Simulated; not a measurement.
# TiNH2 (doublet): correlated methods under varied settings

What do other methods and options give for TiNH2 (doublet) at this geometry, and how long do they take?

Method: the settings change from run to run; program: unnamed code, Gaussian basis.

24 further runs of the same task are left out: 7 for a known fault of the program, 5 that didn't finish, 12 set aside as unsound or not needed.

## (1) The system

The geometry is a PBE0/def2-TZVP stationary point (not a proven minimum).

4 atoms, charge 0, spin multiplicity 2.

Atoms are counted from 1 here; the program's logs count them from 0.

Bond lengths: Ti1–N2 1.875 Å, N2–H3 1.011 Å, N2–H4 1.015 Å. Angles: Ti1–N2–H3 130.7°, Ti1–N2–H4 120.1°, H3–N2–H4 109.2°.

## (2) CISD/def2-SVPD

in.yaml

```yaml
crystal:
  periodic: [false, false, false]
  atoms:
    - {symbol: Ti, position_ang: [0.000000, 0.000058, 0.488624]}
    - {symbol: N, position_ang: [0.000000, 0.006608, -1.386218]}
    - {symbol: H, position_ang: [0.000000, 0.775484, -2.042665]}
    - {symbol: H, position_ang: [0.000000, -0.870061, -1.898661]}
basis:
  gaussian: {orbitals: def2-SVPD}
magnetization: {spin_polarized: false, initial_magnetization: 1}
correlation: {active_space: {ras: {orbitals: [5, 1, 54], electrons: 11, max_holes: 2, max_particles: 2}, fixed_orbitals: true}}
accuracy: high
scf: {lower_state_search: full}
output: {forces: true}
```

Command:

```sh
> dft run in.yaml --threads 1 --pin off --events-out ev --progress --plain --max-ram 2393MiB
```

What it wrote (excerpt; [...] marks lines left out):

```text
Functional definition: HF
  name "HF"
  cite "Fock, Z. Phys. 61, 126 (1930) doi:10.1007/BF01340294"
  parent pbe
[...]
1480 factors; integrals over basis functions are off by at most 3.9e-9 eV
[...]
mean field -24594.71954366 eV, -903.8392723297 hartree, gradient 1.6e-8 eV, S^2 0.750000; 27 other end points of the search recorded, 0 dependent functions left out
reference -24594.71954366 eV, -903.8392723297 hartree; 16, 15 occupied and 54, 55 virtual orbitals, 1480 factors
state -24601.58809893 eV, -904.0916870804 hartree
[...]
Total energy: -24601.58809893 eV, -904.0916870804 hartree
Atom 0 at     0.000000     0.000058     0.488624 Å, force    -0.000000     0.040936     0.130930 eV/Å
Atom 1 at     0.000000     0.006608    -1.386218 Å, force     0.000000    -0.117564    -0.187857 eV/Å
Atom 2 at     0.000000     0.775484    -2.042665 Å, force    -0.000000     0.087878     0.045935 eV/Å
Atom 3 at     0.000000    -0.870061    -1.898661 Å, force     0.000000    -0.011249     0.010992 eV/Å
Dipole moment:    -0.000000    -0.009314    -0.012472 e Å
```

Wall time 60 s (1 thread of Arm Neoverse V2, shared host); peak memory 0.61 GiB.

From the report: 97,909 determinants.

## (3) MP2 on ROHF/def2-SVP

in.yaml

```yaml
crystal:
  periodic: [false, false, false]
  atoms:
    - {symbol: Ti, position_ang: [0.000000, 0.000058, 0.488624]}
    - {symbol: N, position_ang: [0.000000, 0.006608, -1.386218]}
    - {symbol: H, position_ang: [0.000000, 0.775484, -2.042665]}
    - {symbol: H, position_ang: [0.000000, -0.870061, -1.898661]}
basis:
  gaussian: {orbitals: def2-SVP}
magnetization: {spin_polarized: false, initial_magnetization: 1}
correlation: {method: mp2, electrons: outside_noble_gas}
```

The command is unchanged.

What it wrote (excerpt; [...] marks lines left out):

```text
Functional definition: HF
  name "HF"
  cite "Fock, Z. Phys. 61, 126 (1930) doi:10.1007/BF01340294"
  parent pbe
[...]
597 factors; integrals over basis functions are off by at most 1.4e-3 eV
[...]
mean field -24594.45898169 eV, -903.8296968542 hartree, gradient 2.5e-6 eV, S^2 0.750000; 18 other end points of the search recorded, 0 dependent functions left out
[...]
unrestricted determinant -24595.32064169 eV, -903.8613622751 hartree, S^2 1.7471
10 core orbitals not correlated: weight in the atoms' cores, before any rotation towards them, 0.997 or more for the frozen orbitals, at most 0.002 for the correlated occupied ones
reference -24594.45898169 eV, -903.8296968542 hartree; 6, 5 occupied and 39, 40 virtual orbitals, 597 factors
second order -6.48381721 eV of doubles, -0.00825461 eV of singles
Total energy: -24600.95105352 eV, -904.0682760933 hartree
```

It took 6 s on 1 thread of Arm Neoverse V2, shared host.

## (4) BCCD on ROHF/6-31G

Edit in.yaml of step 3 so:

```diff
@@ -8,4 +8,4 @@
 basis:
-  gaussian: {orbitals: def2-SVP}
+  gaussian: {orbitals: 6-31G}
 magnetization: {spin_polarized: false, initial_magnetization: 1}
-correlation: {method: mp2, electrons: outside_noble_gas}
+correlation: {method: bccd, electrons: outside_noble_gas}
```

Launched as before.

What it wrote (excerpt; [...] marks lines left out):

```text
Functional definition: HF
  name "HF"
  cite "Fock, Z. Phys. 61, 126 (1930) doi:10.1007/BF01340294"
  parent pbe
[...]
600 factors; integrals over basis functions are off by at most 2.2e-4 eV
[...]
mean field -24596.47480272 eV, -903.9037769107 hartree, gradient 1.1e-6 eV, S^2 0.750000; 22 other end points of the search recorded, 0 dependent functions left out
[...]
determinant -24596.47480272 eV, -903.9037769107 hartree, with singles and doubles -24601.69818479 eV, -904.0957326609 hartree
determinant -24596.47403067 eV, -903.9037485383 hartree, with singles and doubles -24601.69764187 eV, -904.0957127091 hartree
determinant -24596.00496410 eV, -903.8865106596 hartree, with singles and doubles -24601.25168305 eV, -904.0793240247 hartree
determinant -24595.61357576 eV, -903.8721274034 hartree, with singles and doubles -24600.06383483 eV, -904.0356714078 hartree
[...]
determinant -24596.47480272 eV, -903.9037769107 hartree, with singles and doubles -24601.72505879 eV, -904.0967202623 hartree
determinant -24596.47403067 eV, -903.9037485383 hartree, with singles and doubles -24601.72396991 eV, -904.0966802466 hartree
determinant -24596.00496410 eV, -903.8865106596 hartree, with singles and doubles -24601.27248264 eV, -904.0800883957 hartree
unrestricted determinant -24597.22987877 eV, -903.9315254435 hartree, S^2 1.7453
10 core orbitals not correlated: weight in the atoms' cores, before any rotation towards them, 0.997 or more for the frozen orbitals, at most 0.002 for the correlated occupied ones
reference -24596.47480272 eV, -903.9037769107 hartree; 6, 5 occupied and 26, 27 virtual orbitals, 600 factors
second order -4.48085638 eV of doubles, -0.00895498 eV of singles
cycle   1  -5.21199549 eV  change    3.8e-2 eV  update   3.1e-2
[...]
cycle  25  -5.21508512 eV  change   -1.8e-6 eV  update   1.2e-5
Total energy: -24601.68988784 eV, -904.0954277538 hartree
```

Run time: 27 s. Hardware: 1 thread of Arm Neoverse V2, shared host.

From the report: correlation -5.2151 eV; largest double amplitude 0.10.

## (5) HF/6-31G

Edit in.yaml of step 4 so:

```diff
@@ -9,3 +9,4 @@
   gaussian: {orbitals: 6-31G}
-magnetization: {spin_polarized: false, initial_magnetization: 1}
-correlation: {method: bccd, electrons: outside_noble_gas}
+magnetization: {spin_polarized: true, initial_magnetization: 1}
+hamiltonian: {xc: hf}
+output: {forces: true, orbitals: {seedname: orbitals}}
```

Same command.

What it wrote (excerpt; [...] marks lines left out):

```text
Functional definition: HF
  name "HF"
  cite "Fock, Z. Phys. 61, 126 (1930) doi:10.1007/BF01340294"
  parent pbe
[...]
600 factors; integrals over basis functions are off by at most 2.2e-4 eV
[...]
mean field -24597.22987877 eV, -903.9315254435 hartree, gradient 3.0e-6 eV, S^2 1.745253; 9 other end points of the search recorded, 0 dependent functions left out
[...]
reference -24597.22987877 eV, -903.9315254435 hartree; 16, 15 occupied and 26, 27 virtual orbitals, 600 factors
Total energy: -24597.22987877 eV, -903.9315254435 hartree
Atom 0 at     0.000000     0.000058     0.488624 Å, force     0.000000     0.079546     2.967451 eV/Å
Atom 1 at     0.000000     0.006608    -1.386218 Å, force     0.000000    -0.177087    -3.022338 eV/Å
Atom 2 at     0.000000     0.775484    -2.042665 Å, force    -0.000000    -0.402507     0.136531 eV/Å
Atom 3 at     0.000000    -0.870061    -1.898661 Å, force    -0.000000     0.500048    -0.081644 eV/Å
Dipole moment:     0.000000    -0.004946    -0.132423 e Å
```

Wall time 5.5 s (1 thread of Arm Neoverse V2, shared host).

From the report: ⟨S²⟩ of the determinant 1.745 (pure doublet: 0.75). The determinant is far from a pure spin state, so its energy mixes those of several spin states (harmless only where they are near-degenerate, as at dissociation).

## (6) CISD/def2-SVP

in.yaml

```yaml
crystal:
  periodic: [false, false, false]
  atoms:
    - {symbol: Ti, position_ang: [0.000000, 0.000058, 0.488624]}
    - {symbol: N, position_ang: [0.000000, 0.006608, -1.386218]}
    - {symbol: H, position_ang: [0.000000, 0.775484, -2.042665]}
    - {symbol: H, position_ang: [0.000000, -0.870061, -1.898661]}
basis:
  gaussian: {orbitals: def2-SVP}
magnetization: {spin_polarized: false, initial_magnetization: 1}
hamiltonian: {pseudopotentials: {relativity: scalar}}
correlation: {active_space: {ras: {orbitals: [5, 1, 39], electrons: 11, max_holes: 2, max_particles: 2}, fixed_orbitals: true}}
```

The command is unchanged.

What it wrote (excerpt; [...] marks lines left out):

```text
Functional definition: HF
  name "HF"
  cite "Fock, Z. Phys. 61, 126 (1930) doi:10.1007/BF01340294"
  parent pbe
[...]
597 factors; integrals over basis functions are off by at most 1.4e-3 eV
[...]
mean field -24695.77124947 eV, -907.5528540229 hartree, gradient 1.1e-6 eV, S^2 0.750000; 17 other end points of the search recorded, 0 dependent functions left out
reference -24695.77124947 eV, -907.5528540229 hartree; 16, 15 occupied and 39, 40 virtual orbitals, 597 factors
state -24702.29944750 eV, -907.7927608756 hartree
Total energy: -24702.29944750 eV, -907.7927608756 hartree
Relativity: scalar
```

It took 12 s on 1 thread of Arm Neoverse V2, shared host.

From the report: 51,284 determinants.

## (7) CCSDT(Q) on ROHF/STO-3G

in.yaml

```yaml
crystal:
  periodic: [false, false, false]
  atoms:
    - {symbol: Ti, position_ang: [0.000000, 0.000058, 0.488624]}
    - {symbol: N, position_ang: [0.000000, 0.006608, -1.386218]}
    - {symbol: H, position_ang: [0.000000, 0.775484, -2.042665]}
    - {symbol: H, position_ang: [0.000000, -0.870061, -1.898661]}
basis:
  gaussian: {orbitals: STO-3G}
magnetization: {spin_polarized: false, initial_magnetization: 1}
correlation: {method: ccsdt_q, electrons: outside_noble_gas}
output: {forces: true}
```

Launched as before.

What it wrote (excerpt; [...] marks lines left out):

```text
Functional definition: HF
  name "HF"
  cite "Fock, Z. Phys. 61, 126 (1930) doi:10.1007/BF01340294"
  parent pbe
[...]
494 factors; integrals over basis functions are off by at most 1.8e-7 eV
[...]
mean field -24342.47427265 eV, -894.5694295981 hartree, gradient 3.8e-6 eV, S^2 0.750000; 20 other end points of the search recorded, 0 dependent functions left out
[...]
determinant -24342.47427265 eV, -894.5694295981 hartree, with singles and doubles -24346.02319236 eV, -894.6998499921 hartree
determinant -24342.47192104 eV, -894.5693431780 hartree, with singles and doubles -24346.01840003 eV, -894.6996738773 hartree
determinant -24342.24335884 eV, -894.5609436721 hartree, with singles and doubles -24345.74782431 eV, -894.6897304027 hartree
determinant -24341.93602854 eV, -894.5496494921 hartree, with singles and doubles -24345.51544850 eV, -894.6811907494 hartree
[...]
10 core orbitals not correlated: weight in the atoms' cores, before any rotation towards them, 0.998 or more for the frozen orbitals, at most 0.001 for the correlated occupied ones
reference -24342.47427265 eV, -894.5694295981 hartree; 6, 5 occupied and 9, 10 virtual orbitals, 494 factors
second order -2.41788456 eV of doubles, -0.00975502 eV of singles
cycle   1  -2.97120533 eV  change   -5.4e-1 eV  update   1.1e-1
[...]
cycle  15  -3.69798914 eV  change   2.2e-10 eV  update   1.1e-9
perturbative correction 0.00324462 eV, 0.0001192375 hartree
[...]
Total energy: -24346.16901717 eV, -894.7052089548 hartree
Atom 0 at     0.000000     0.000058     0.488624 Å, force     0.000000     0.074586     0.029999 eV/Å
Atom 1 at     0.000000     0.006608    -1.386218 Å, force    -0.000000    -0.035416     2.566087 eV/Å
Atom 2 at     0.000000     0.775484    -2.042665 Å, force     0.000000     1.561103    -1.422389 eV/Å
Atom 3 at     0.000000    -0.870061    -1.898661 Å, force    -0.000000    -1.600273    -1.173696 eV/Å
Dipole moment:     0.000000    -0.016751    -0.179125 e Å
```

Wall time 25 s (1 thread of Arm Neoverse V2, shared host).

From the report: correlation -3.6947 eV; T1 0.027; largest double amplitude 0.21.

## (8) CCSD(T) on ROHF/def2-SVPD

Edit in.yaml of step 7 so:

```diff
@@ -8,5 +8,5 @@
 basis:
-  gaussian: {orbitals: STO-3G}
+  gaussian: {orbitals: def2-SVPD}
 magnetization: {spin_polarized: false, initial_magnetization: 1}
-correlation: {method: ccsdt_q, electrons: outside_noble_gas}
+correlation: {method: ccsd_t, electrons: outside_noble_gas}
 output: {forces: true}
```

The command is unchanged.

What it wrote (excerpt; [...] marks lines left out):

```text
Functional definition: HF
  name "HF"
  cite "Fock, Z. Phys. 61, 126 (1930) doi:10.1007/BF01340294"
  parent pbe
[...]
710 factors; integrals over basis functions are off by at most 1.1e-3 eV
[...]
mean field -24594.71952650 eV, -903.8392716992 hartree, gradient 5.9e-10 eV, S^2 0.750000; 30 other end points of the search recorded, 0 dependent functions left out
[...]
determinant -24594.71952650 eV, -903.8392716992 hartree, with singles and doubles -24602.37327169 eV, -904.1205416469 hartree
determinant -24594.71763188 eV, -903.8392020733 hartree, with singles and doubles -24602.37058450 eV, -904.1204428946 hartree
determinant -24594.22617198 eV, -903.8211412551 hartree, with singles and doubles -24601.93309173 eV, -904.1043653317 hartree
determinant -24594.14397413 eV, -903.8181205397 hartree, with singles and doubles -24601.15217503 eV, -904.0756671725 hartree
[...]
10 core orbitals not correlated: weight in the atoms' cores, before any rotation towards them, 0.997 or more for the frozen orbitals, at most 0.002 for the correlated occupied ones
reference -24594.71952650 eV, -903.8392716992 hartree; 6, 5 occupied and 54, 55 virtual orbitals, 710 factors
second order -6.93466732 eV of doubles, -0.00855781 eV of singles
cycle   1  -7.68301932 eV  change    2.7e-6 eV  update   8.0e-6
[...]
cycle  27  -7.68301554 eV  change   7.8e-10 eV  update   1.3e-9
perturbative correction -0.37344129 eV, -0.0137237143 hartree
[...]
Total energy: -24602.77598333 eV, -904.1353410267 hartree
Atom 0 at     0.000000     0.000058     0.488624 Å, force     0.000000     0.025694     0.534338 eV/Å
Atom 1 at     0.000000     0.006608    -1.386218 Å, force    -0.000000    -0.048641    -0.178947 eV/Å
Atom 2 at     0.000000     0.775484    -2.042665 Å, force     0.000000     0.319064    -0.193003 eV/Å
Atom 3 at     0.000000    -0.870061    -1.898661 Å, force    -0.000000    -0.296117    -0.162388 eV/Å
Dipole moment:     0.000000    -0.008976    -0.176932 e Å
```

It took 2.3 min on 1 thread of Arm Neoverse V2, shared host; peak memory 0.44 GiB.

From the report: correlation -8.0565 eV; T1 0.055; largest double amplitude 0.14.

## (9) All runs side by side

```csv
level,correlated,functions,energy (eV),time
CISD/def2-SVPD,outside noble gas,70,-24601.5881,60 s
MP2 on ROHF/def2-SVP,outside noble gas,55,-24600.9511,6 s
BCCD on ROHF/6-31G,outside noble gas,42,-24601.6899,27 s
HF/6-31G,,42,-24597.2299,5.5 s
CISD/def2-SVP (relativity set),outside noble gas,55,-24702.2994,12 s
CCSDT(Q) on ROHF/STO-3G,outside noble gas,25,-24346.1690,25 s
CCSD(T) on ROHF/def2-SVPD,outside noble gas,70,-24602.7760,2.3 min
```

## (10) Outcome

```
quantity                               value
    runs                                   7
quickest                     HF/6-31G, 5.5 s
 slowest  CCSD(T) on ROHF/def2-SVPD, 2.3 min
```

**Reading.** Total energies in different bases, with other cores or another treatment of relativity can't be set against each other. CCSD(T) on ROHF/def2-SVPD took 25 times as long as HF/6-31G; the jobs differ in more than the method.
